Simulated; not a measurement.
# TePt: two normal modes frozen in, part 2 of 2

A grid of calculations on TePt (P6_3/mmc, No. 194; 4 atoms in the cell), to see where the energy is lowest and how it rises around there.

DFT LDA, scalar-relativistic, plane waves, PAW. The steps go on from the part before.

## (7) The run at (−0.165 Å, −0.074 Å)

Contents of input.yaml:

```yaml
crystal:
  lattice:
    - [4.198298589, 0.0, 0.0]
    - [-2.0991492945, 3.6358332308, 0.0]
    - [0.0, 0.0, 5.50407401]
  atoms:
    - { symbol: Te, position: [0.3157071454, 0.6666666667, 0.25] }
    - { symbol: Te, position: [0.6842928546, 0.3333333333, 0.75] }
    - { symbol: Pt, position: [-0.0393730928, 0.0, 0.0] }
    - { symbol: Pt, position: [0.0393730928, 0.0, 0.5] }
basis:
  ecutwfc: 420
kpoints:
  mp_grid: { grid: [12, 12, 8] }
hamiltonian:
  xc: lda
  pseudopotentials: { kind: paw, paw: { folder: soft_1 } }
scf:
  occupations: { method: gaussian, width: 0.15 }
output:
  forces: true
  stress: true
  eigenvalues: true
```

Run with:

```sh
dft run input.yaml --threads 2 --pin off --max-ram 4096MiB --backend cpu --events-out ev --progress --plain --runs-dir out
```

Output (excerpt; [...] marks lines left out):

```text
Warning: <dir> the record states the generating functional pbe (its physics header spells it `PBE`), which answers neither for hamiltonian.xc's functional nor for the lda family's — results may be inconsistent (PPs are generated against a specific XC)
[...]
Warning: RAYON_NUM_THREADS=2 ignored (pool sized by the plan → 2); use --threads N
[...]
Pseudopotentials: kind: paw
Pseudopotential: Te, paw, valence charge 16, recommended cutoff 420 eV (normal), <dir>
Pseudopotential: Pt, paw, valence charge 18, recommended cutoff 420 eV (normal), <dir>
Functional definition: SPW92
[...]
E sigma→0 (E₀):  -38147.842995 eV
Entropy (-TS):   -0.024134 eV (-6.033 meV/atom)
Fermi energy:    16.239321 eV
[...]
--- Forces (eV/Å), atoms counted from 1 ---
  atom   1  Te     0.51163757    -0.17070405    -0.21923542
  atom   2  Te    -0.51163757     0.17070405    -0.21923542
  atom   3  Pt     0.30333822    -0.14801243     0.21923424
  atom   4  Pt    -0.30333822     0.14801243     0.21923424
[...]
--- Stress (GPa, compression-positive) ---
        2.073286      -0.688009      -0.000000
       -0.688010       0.950212       0.000000
       -0.000000       0.000000      -0.048695
  P = ⅓ Tr σ = 0.9916 GPa (9.916 kbar)
--- Band table (eV; the first three rows and the last of 370) ---
[...]
```

It took 54 s on 2 threads of Arm Neoverse V2, shared host; peak memory 0.99 GiB.

On the map this point reads 0.08 eV.

## (8) The same system, input altered

input.yaml, as its differences from that of step 7:

```diff
@@ -17,7 +17,9 @@
   pseudopotentials: { kind: paw, paw: { folder: soft_1 } }
+  hubbard: { sites: [{ species: Pt, l: d, u_eff: 20.0 }] }
 scf:
   occupations: { method: gaussian, width: 0.15 }
+  max_iter: 100
 output:
   forces: true
+  eigenvalues: true
   stress: true
-  eigenvalues: true
```

Run with:

```sh
dft run input.yaml --threads 2 --pin off --max-ram 4096MiB --backend cpu --events-out ev --progress --plain --runs-dir out
```

Output (excerpt; [...] marks lines left out):

```text
Warning: <dir> the record states the generating functional pbe (its physics header spells it `PBE`), which answers neither for hamiltonian.xc's functional nor for the lda family's — results may be inconsistent (PPs are generated against a specific XC)
[...]
Warning: RAYON_NUM_THREADS=2 ignored (pool sized by the plan → 2); use --threads N
Te: projections on atomic orbitals take those of the free atom [Kr] 4d10 5s2 5p4, of charge +0.00 (hamiltonian.pseudopotentials.projection_atoms); the dataset's partial waves leave at most 7.8e-6 of an orbital's norm unspanned inside its sphere
[...]
Entropy (-TS):   -0.019471 eV (-4.868 meV/atom)
Fermi energy:    14.799934 eV
[...]
--- Forces (eV/Å), atoms counted from 1 ---
  atom   1  Te     0.29601996    -0.22468596    -0.18375252
  atom   2  Te    -0.29601996     0.22468596    -0.18375252
  atom   3  Pt     0.49604040    -0.18204955     0.18375348
  atom   4  Pt    -0.49604040     0.18204955     0.18375348
[...]
--- Stress (GPa, compression-positive) ---
        7.372687      -1.372581      -0.000000
       -1.372581       6.621273       0.000000
       -0.000000       0.000000       8.288997
  P = ⅓ Tr σ = 7.4277 GPa (74.277 kbar)
--- Band table (eV; the first three rows and the last of 370) ---
[...]
Occupation matrices written to <dir>
```

Run time: 69 s. Hardware: 2 threads of Arm Neoverse V2, shared host; peak memory 1.5 GiB.

## (9) A look at that input

This run ends as converged, with warnings (filled band counts differ across k points, pseudo functional mismatch). Its log warns: «<dir> the record states the generating functional pbe (its physics header spells it `PBE`) ...»

The suspect setting: hamiltonian.hubbard.sites is [{species: Pt, l: d, u_eff: 20.0}]. The U is far outside the few eV that correlated shells need; it reshapes the shell's occupations.

The way back: delete hamiltonian.hubbard.sites.

```tsv
run	ending	energy change	pressure (GPa)	gap (eV)	force (eV/Å)	cycles	time
step 7	converged	0	1.0	0.00	0.58	8	54 s
altered	converged	+2.61 eV/atom (Hubbard term changed: no physical gain or loss)	7.4	0.00	0.56	9	69 s
```

Changing the Hubbard U moves the energy by +2.61 eV/atom, and the pressure goes from 1.0 to 7.4 GPa and the largest force goes from 0.58 to 0.56 eV/Å. The U term adds an energy of its own, so the shift says nothing about which run is better. Cost: 9 SCF cycles against 8.

## (10) The run at (−0.165 Å, −0.222 Å)

input.yaml, as its differences from that of step 7:

```diff
@@ -6,4 +6,4 @@
   atoms:
-    - { symbol: Te, position: [0.3157071454, 0.6666666667, 0.25] }
-    - { symbol: Te, position: [0.6842928546, 0.3333333333, 0.75] }
+    - { symbol: Te, position: [0.2804547695, 0.6666666667, 0.25] }
+    - { symbol: Te, position: [0.7195452305, 0.3333333333, 0.75] }
     - { symbol: Pt, position: [-0.0393730928, 0.0, 0.0] }
```

Run with:

```sh
dft run input.yaml --threads 2 --pin off --max-ram 4096MiB --backend cpu --events-out ev --progress --plain --runs-dir out
```

Output (excerpt; [...] marks lines left out):

```text
[...]
SCF converged after 8 iterations
Free energy (F): -38147.544312 eV
[...]
E sigma→0 (E₀):  -38147.533515 eV
Entropy (-TS):   -0.021593 eV (-5.398 meV/atom)
Fermi energy:    16.243002 eV
[...]
--- Forces (eV/Å), atoms counted from 1 ---
  atom   1  Te     1.61657495    -0.38897320    -0.68863362
  atom   2  Te    -1.61657495     0.38897320    -0.68863362
  atom   3  Pt     0.50827467    -0.48092247     0.68863142
  atom   4  Pt    -0.50827467     0.48092247     0.68863142
[...]
--- Stress (GPa, compression-positive) ---
        5.496049      -2.823893      -0.000000
       -2.823893       3.291526       0.000000
       -0.000000       0.000000       2.803296
  P = ⅓ Tr σ = 3.8636 GPa (38.636 kbar)
--- Band table (eV; the first three rows and the last of 370) ---
[...]
```

It took 54 s on 2 threads of Arm Neoverse V2, shared host; peak memory 0.99 GiB.

Energy on the map's scale: 0.39 eV.

## (11) Grid point (−0.496 Å, 0.000 Å)

Contents of input.yaml:

```yaml
crystal:
  lattice:
    - [4.198298589, 0.0, 0.0]
    - [-2.0991492945, 3.6358332308, 0.0]
    - [0.0, 0.0, 5.50407401]
  atoms:
    - { symbol: Te, position: [0.3333333333, 0.6666666667, 0.25] }
    - { symbol: Te, position: [0.6666666667, 0.3333333333, 0.75] }
    - { symbol: Pt, position: [-0.1181430976, 0.0, 0.0] }
    - { symbol: Pt, position: [0.1181430976, 0.0, 0.5] }
basis:
  ecutwfc: 420
kpoints:
  mp_grid: { grid: [12, 12, 8] }
hamiltonian:
  xc: lda
  pseudopotentials: { kind: paw, paw: { folder: soft_1 } }
scf:
  occupations: { method: gaussian, width: 0.15 }
output:
  forces: true
  stress: true
  eigenvalues: true
```

Run with:

```sh
dft run input.yaml --threads 2 --pin off --max-ram 4096MiB --backend cpu --events-out ev --progress --plain --runs-dir out
```

Output (excerpt; [...] marks lines left out):

```text
Warning: <dir> the record states the generating functional pbe (its physics header spells it `PBE`), which answers neither for hamiltonian.xc's functional nor for the lda family's — results may be inconsistent (PPs are generated against a specific XC)
[...]
Warning: RAYON_NUM_THREADS=2 ignored (pool sized by the plan → 2); use --threads N
[...]
[... 4 set-up lines as earlier in the session ...]
[...]
E sigma→0 (E₀):  -38147.129438 eV
Entropy (-TS):   -0.018501 eV (-4.625 meV/atom)
Fermi energy:    16.300405 eV
[...]
--- Forces (eV/Å), atoms counted from 1 ---
  atom   1  Te     0.00000000    -1.87527589     0.00000000
  atom   2  Te    -0.00000000     1.87527589    -0.00000000
  atom   3  Pt     2.51500357    -0.00000000     0.00000000
  atom   4  Pt    -2.51500357     0.00000000     0.00000000
[...]
--- Stress (GPa, compression-positive) ---
       14.778227      -0.000000      -0.000000
       -0.000000       7.293880       0.000000
       -0.000000       0.000000       4.441210
  P = ⅓ Tr σ = 8.8378 GPa (88.378 kbar)
--- Band table (eV; the first three rows and the last of 215) ---
[...]
```

It took 31 s on 2 threads of Arm Neoverse V2, shared host; peak memory 0.7 GiB.

Energy on the map's scale: 0.79 eV.

## (12) Grid point (−0.165 Å, −0.148 Å)

Contents of input.yaml:

```yaml
crystal:
  lattice:
    - [4.198298589, 0.0, 0.0]
    - [-2.0991492945, 3.6358332308, 0.0]
    - [0.0, 0.0, 5.50407401]
  atoms:
    - { symbol: Te, position: [0.2980809574, 0.6666666667, 0.25] }
    - { symbol: Te, position: [0.7019190426, 0.3333333333, 0.75] }
    - { symbol: Pt, position: [-0.0393730928, 0.0, 0.0] }
    - { symbol: Pt, position: [0.0393730928, 0.0, 0.5] }
basis:
  ecutwfc: 420
kpoints:
  mp_grid: { grid: [12, 12, 8] }
hamiltonian:
  xc: lda
  pseudopotentials: { kind: paw, paw: { folder: soft_1 } }
scf:
  occupations: { method: gaussian, width: 0.15 }
output:
  forces: true
  stress: true
  eigenvalues: true
  write_density: true
  write_potential: true
  elf: true
  volumetric_format: npy
```

Run with:

```sh
dft run input.yaml --threads 2 --pin off --max-ram 4096MiB --backend cpu --events-out ev --progress --plain --runs-dir out
```

Output (excerpt; [...] marks lines left out):

```text
[...]
SCF converged after 8 iterations
Free energy (F): -38147.740429 eV
[...]
E sigma→0 (E₀):  -38147.728962 eV
Entropy (-TS):   -0.022933 eV (-5.733 meV/atom)
Fermi energy:    16.242926 eV
[...]
--- Forces (eV/Å), atoms counted from 1 ---
  atom   1  Te     1.04261061    -0.24330568    -0.44677672
  atom   2  Te    -1.04261061     0.24330568    -0.44677672
  atom   3  Pt     0.38134548    -0.30546338     0.44677492
  atom   4  Pt    -0.38134548     0.30546338     0.44677492
[...]
--- Stress (GPa, compression-positive) ---
        3.361724      -1.562240      -0.000000
       -1.562240       1.838700       0.000000
       -0.000000       0.000000       1.011270
  P = ⅓ Tr σ = 2.0706 GPa (20.706 kbar)
--- Band table (eV; the first three rows and the last of 370) ---
[...]
```

It took 77 s on 2 threads of Arm Neoverse V2, shared host; peak memory 0.98 GiB.

Density in a lattice plane of the grid's cell (edges 4.20 and 5.50 Å, at 0.000 of the third edge), which holds Pt.

Ten even steps from ' ' (0.12 e/Å³) to '@' (11.60 e/Å³):
```
%%**--..                    ..==##%%
==--..                        ::--++
..                              ....
                                    
                                    
                                    
......                              
==++--::                        ..--
%%%%##==..                    ..--**
@@@@%%++::                    ..==##
%%%%##==..                    ..--**
==++--::                        ..--
......                              
                                    
                                    
                                    
..                              ....
==--..                        ::--++
%%**--..                    ..==##%%
@@##==..                    ::++%%@@
```
Columns run along the first of these edges and rows up along the second, over one cell in 18 and 20 even steps from the bottom left corner. Atoms in the plane (fractional): Pt at (0.96, 0.00), Pt at (0.04, 0.50).

ELF in the same plane.

Ten even steps from ' ' (0.14) to '@' (0.61):
```
@@%%%%++--::..    ..::----==**%%@@@@
%%%%**==::::....::--======--++##%%%%
++++--::::..::--==++++++++==--==++**
--::::::..::--++********++==--::::::
--::::::..::==++********++==--::::::
--::::::::::==++******++++--::::::::
****++==------==++++++++==--::::--++
%%%%%%##++----------------::::--**%%
@@@@@@%%**==--::........::::--++##%%
@@@@@@%%##==::::..      ..::--**%%%%
@@@@@@%%**==----::..    ..::--++%%%%
%%%%%%##++--======--::....::::==**%%
++**++==--==++++++++==--::..::::--++
--::::::--==++********++--::..::::::
--::::::--==++********++==::..::::::
--::::::::--++++******++==::::::::::
**++--::::--==++++++++==------==++**
%%%%**--::::----------------++##%%%%
@@%%##++--::::........::--==**%%@@@@
@@%%%%**--::..      ..::::==##%%@@@@
```
Columns run along the first of these edges and rows up along the second, over one cell in 18 and 20 even steps from the bottom left corner. Atoms in the plane (fractional): Pt at (0.96, 0.00), Pt at (0.04, 0.50).

Both are smooth fields of the valence electrons: close to the nuclei they are not physical.

Outside the cores ELF peaks at 0.54 beside Te, off the lines to its neighbours, 1.2 Å from Te; 0.54 on the Te–Pt line, 1.2 Å from Te; 0.52 in the shell around Te, 1.1 Å from Te.

That is 0.19 eV from the zero.

## (13) Point (−0.496 Å, −0.148 Å)

input.yaml, as its differences from that of step 12:

```diff
@@ -8,4 +8,4 @@
     - { symbol: Te, position: [0.7019190426, 0.3333333333, 0.75] }
-    - { symbol: Pt, position: [-0.0393730928, 0.0, 0.0] }
-    - { symbol: Pt, position: [0.0393730928, 0.0, 0.5] }
+    - { symbol: Pt, position: [-0.1181430976, 0.0, 0.0] }
+    - { symbol: Pt, position: [0.1181430976, 0.0, 0.5] }
 basis:
@@ -23,5 +23 @@
   eigenvalues: true
-  write_density: true
-  write_potential: true
-  elf: true
-  volumetric_format: npy
```

Run with:

```sh
dft run input.yaml --threads 2 --pin off --max-ram 4096MiB --backend cpu --events-out ev --progress --plain --runs-dir out
```

Output (excerpt; [...] marks lines left out):

```text
[...]
SCF converged after 8 iterations
Free energy (F): -38146.870460 eV
[...]
E sigma→0 (E₀):  -38146.860661 eV
Entropy (-TS):   -0.019597 eV (-4.899 meV/atom)
Fermi energy:    16.303477 eV
[...]
--- Forces (eV/Å), atoms counted from 1 ---
  atom   1  Te     1.81490308    -2.10649963    -1.60466563
  atom   2  Te    -1.81490308     2.10649963    -1.60466563
  atom   3  Pt     2.73469544    -1.39988457     1.60466532
  atom   4  Pt    -2.73469544     1.39988457     1.60466532
[...]
--- Stress (GPa, compression-positive) ---
       15.727231      -5.144356      -0.000000
       -5.144356       9.053587       0.000000
       -0.000000       0.000000       6.938326
  P = ⅓ Tr σ = 10.5730 GPa (105.730 kbar)
--- Band table (eV; the first three rows and the last of 370) ---
[...]
```

Run time: 55 s. Hardware: 2 threads of Arm Neoverse V2, shared host; peak memory 0.99 GiB.

Energy on the map's scale: 1.06 eV.

## (14) The run at (0.000 Å, −0.074 Å)

Contents of input.yaml:

```yaml
crystal:
  lattice:
    - [4.198298589, 0.0, 0.0]
    - [-2.0991492945, 3.6358332308, 0.0]
    - [0.0, 0.0, 5.50407401]
  atoms:
    - { symbol: Te, position: [0.3157071454, 0.6666666667, 0.25] }
    - { symbol: Te, position: [0.6842928546, 0.3333333333, 0.75] }
    - { symbol: Pt, position: [0.0, 0.0, 0.0] }
    - { symbol: Pt, position: [0.0, 0.0, 0.5] }
basis:
  ecutwfc: 420
kpoints:
  mp_grid: { grid: [12, 12, 8] }
hamiltonian:
  xc: lda
  pseudopotentials: { kind: paw, paw: { folder: soft_1 } }
scf:
  occupations: { method: gaussian, width: 0.15 }
output:
  forces: true
  stress: true
  eigenvalues: true
```

Run with:

```sh
dft run input.yaml --threads 2 --pin off --max-ram 4096MiB --backend cpu --events-out ev --progress --plain --runs-dir out
```

Output (excerpt; [...] marks lines left out):

```text
Warning: <dir> the record states the generating functional pbe (its physics header spells it `PBE`), which answers neither for hamiltonian.xc's functional nor for the lda family's — results may be inconsistent (PPs are generated against a specific XC)
[...]
Warning: RAYON_NUM_THREADS=2 ignored (pool sized by the plan → 2); use --threads N
[...]
[... 4 set-up lines as earlier in the session ...]
[...]
E sigma→0 (E₀):  -38147.886030 eV
Entropy (-TS):   -0.025601 eV (-6.400 meV/atom)
Fermi energy:    16.232551 eV
[...]
--- Forces (eV/Å), atoms counted from 1 ---
  atom   1  Te     0.45284960    -0.01543503     0.00000000
  atom   2  Te    -0.45284960     0.01543503     0.00000000
  atom   3  Pt    -0.00000000    -0.00000000     0.00000000
  atom   4  Pt    -0.00000000     0.00000000     0.00000000
[...]
--- Stress (GPa, compression-positive) ---
        0.475334      -0.425596      -0.000000
       -0.425596       0.303522      -0.000000
       -0.000000      -0.000000       0.280587
  P = ⅓ Tr σ = 0.3531 GPa (3.531 kbar)
--- Band table (eV; the first three rows and the last of 370) ---
[...]
```

Wall time 30 s (2 threads of Arm Neoverse V2, shared host); peak memory 0.95 GiB.

On the map this point reads 0.033 eV.

## (15) Grid point (−0.331 Å, −0.148 Å)

Contents of input.yaml:

```yaml
crystal:
  lattice:
    - [4.198298589, 0.0, 0.0]
    - [-2.0991492945, 3.6358332308, 0.0]
    - [0.0, 0.0, 5.50407401]
  atoms:
    - { symbol: Te, position: [0.2980809574, 0.6666666667, 0.25] }
    - { symbol: Te, position: [0.7019190426, 0.3333333333, 0.75] }
    - { symbol: Pt, position: [-0.0787700048, 0.0, 0.0] }
    - { symbol: Pt, position: [0.0787700048, 0.0, 0.5] }
basis:
  ecutwfc: 420
kpoints:
  mp_grid: { grid: [12, 12, 8] }
hamiltonian:
  xc: lda
  pseudopotentials: { kind: paw, paw: { folder: soft_1 } }
scf:
  occupations: { method: gaussian, width: 0.15 }
output:
  forces: true
  stress: true
  eigenvalues: true
  write_density: true
  write_potential: true
  elf: true
  volumetric_format: npy
```

Run with:

```sh
dft run input.yaml --threads 2 --pin off --max-ram 4096MiB --backend cpu --events-out ev --progress --plain --runs-dir out
```

Output (excerpt; [...] marks lines left out):

```text
[...]
SCF converged after 8 iterations
Free energy (F): -38147.497786 eV
[...]
E sigma→0 (E₀):  -38147.487567 eV
Entropy (-TS):   -0.020438 eV (-5.109 meV/atom)
Fermi energy:    16.274453 eV
[...]
--- Forces (eV/Å), atoms counted from 1 ---
  atom   1  Te     1.36334756    -0.85327951    -0.95703103
  atom   2  Te    -1.36334756     0.85327951    -0.95703103
  atom   3  Pt     1.18776026    -0.78021171     0.95702947
  atom   4  Pt    -1.18776026     0.78021171     0.95702947
[...]
--- Stress (GPa, compression-positive) ---
        8.184636      -3.052183      -0.000000
       -3.052184       4.151149       0.000000
       -0.000000       0.000000       1.830676
  P = ⅓ Tr σ = 4.7222 GPa (47.222 kbar)
--- Band table (eV; the first three rows and the last of 370) ---
[...]
```

Run time: 77 s. Hardware: 2 threads of Arm Neoverse V2, shared host; peak memory 0.98 GiB.

On the map this point reads 0.43 eV.

## (16) The map

16 points were computed, 33 more follow by symmetry. Energies in eV, from the relaxed high-symmetry cell:

```
amplitude of mode 7 (114 cm⁻¹), largest displacement (Å) ↓, amplitude of mode 4 (41 cm⁻¹), largest displacement (Å) →  −0.496  −0.331  −0.165  0.000  0.165  0.331  0.496
                                                                                                                0.222    1.40    0.69    0.39   0.31   0.39   0.69   1.40
                                                                                                                0.148    1.06    0.43    0.19   0.13   0.19   0.43   1.06
                                                                                                                0.074    0.86    0.28    0.08   0.03   0.08   0.28   0.86
                                                                                                                0.000    0.79    0.23    0.04   0.00   0.04   0.23   0.79
                                                                                                               −0.074    0.86    0.28    0.08   0.03   0.08   0.28   0.86
                                                                                                               −0.148    1.06    0.43    0.19   0.13   0.19   0.43   1.06
                                                                                                               −0.222    1.40    0.69    0.39   0.31   0.39   0.69   1.40
```

The pressure (GPa) at each point:

```csv
"amplitude of mode 7 (114 cm⁻¹), largest displacement (Å) ↓, amplitude of mode 4 (41 cm⁻¹), largest displacement (Å) →",−0.496,−0.331,−0.165,0.000,0.165,0.331,0.496
0.222,12.7,6.7,3.9,3.1,3.9,6.7,12.7
0.148,10.6,4.7,2.1,1.4,2.1,4.7,10.6
0.074,9.3,3.5,1.0,0.4,1.0,3.5,9.3
0.000,8.8,3.1,0.6,0.0,0.6,3.1,8.8
−0.074,9.3,3.5,1.0,0.4,1.0,3.5,9.3
−0.148,10.6,4.7,2.1,1.4,2.1,4.7,10.6
−0.222,12.7,6.7,3.9,3.1,3.9,6.7,12.7
```

## (17) What came out

The summary covers parts 1 to 2.

```
                                                                                                                        quantity                                                                               value
                                                                                                                    lowest point                                                         (0.000 Å, 0.000 Å), 0.00 eV
                                                                                                          highest computed point                                      (−0.496 Å, −0.222 Å), 1.40 eV above the lowest
                                                                                                                           modes                                                               12 from 0 to 162 cm⁻¹
                                                                                                                  pressure (GPa)  0.0 at (0.000 Å, 0.000 Å) to 12.7 at (−0.496 Å, −0.222 Å); 0.0 at the lowest point
                                                                                                             time for all points                                                    13 min on 2 threads, shared host
step 3, run with mp_grid.shift [0.5, 0.5, 0.5], dispersion d3bjatm, eigensolver.kind davidson, ecutwfc left out (against step 2)                             -571.9 meV/atom; the pressure goes from 0.0 to -4.2 GPa
                                              step 8, run with hubbard.sites [{species: Pt, l: d, u_eff: 20.0}] (against step 7)                                         converged, 9 SCF cycles; not a sound result
```

**Reading.** No mode of this cell is imaginary beyond 10 cm⁻¹; other wave vectors were not probed. The lowest computed point is at (0.000 Å, 0.000 Å), which is the relaxed high-symmetry cell itself. No other kind of well shows on this grid. The highest computed point, (−0.496 Å, −0.222 Å), lies 1.40 eV above the lowest. Round the minimum the two coordinates are nearly uncoupled. Spin-orbit coupling is left out for Pt, Te.
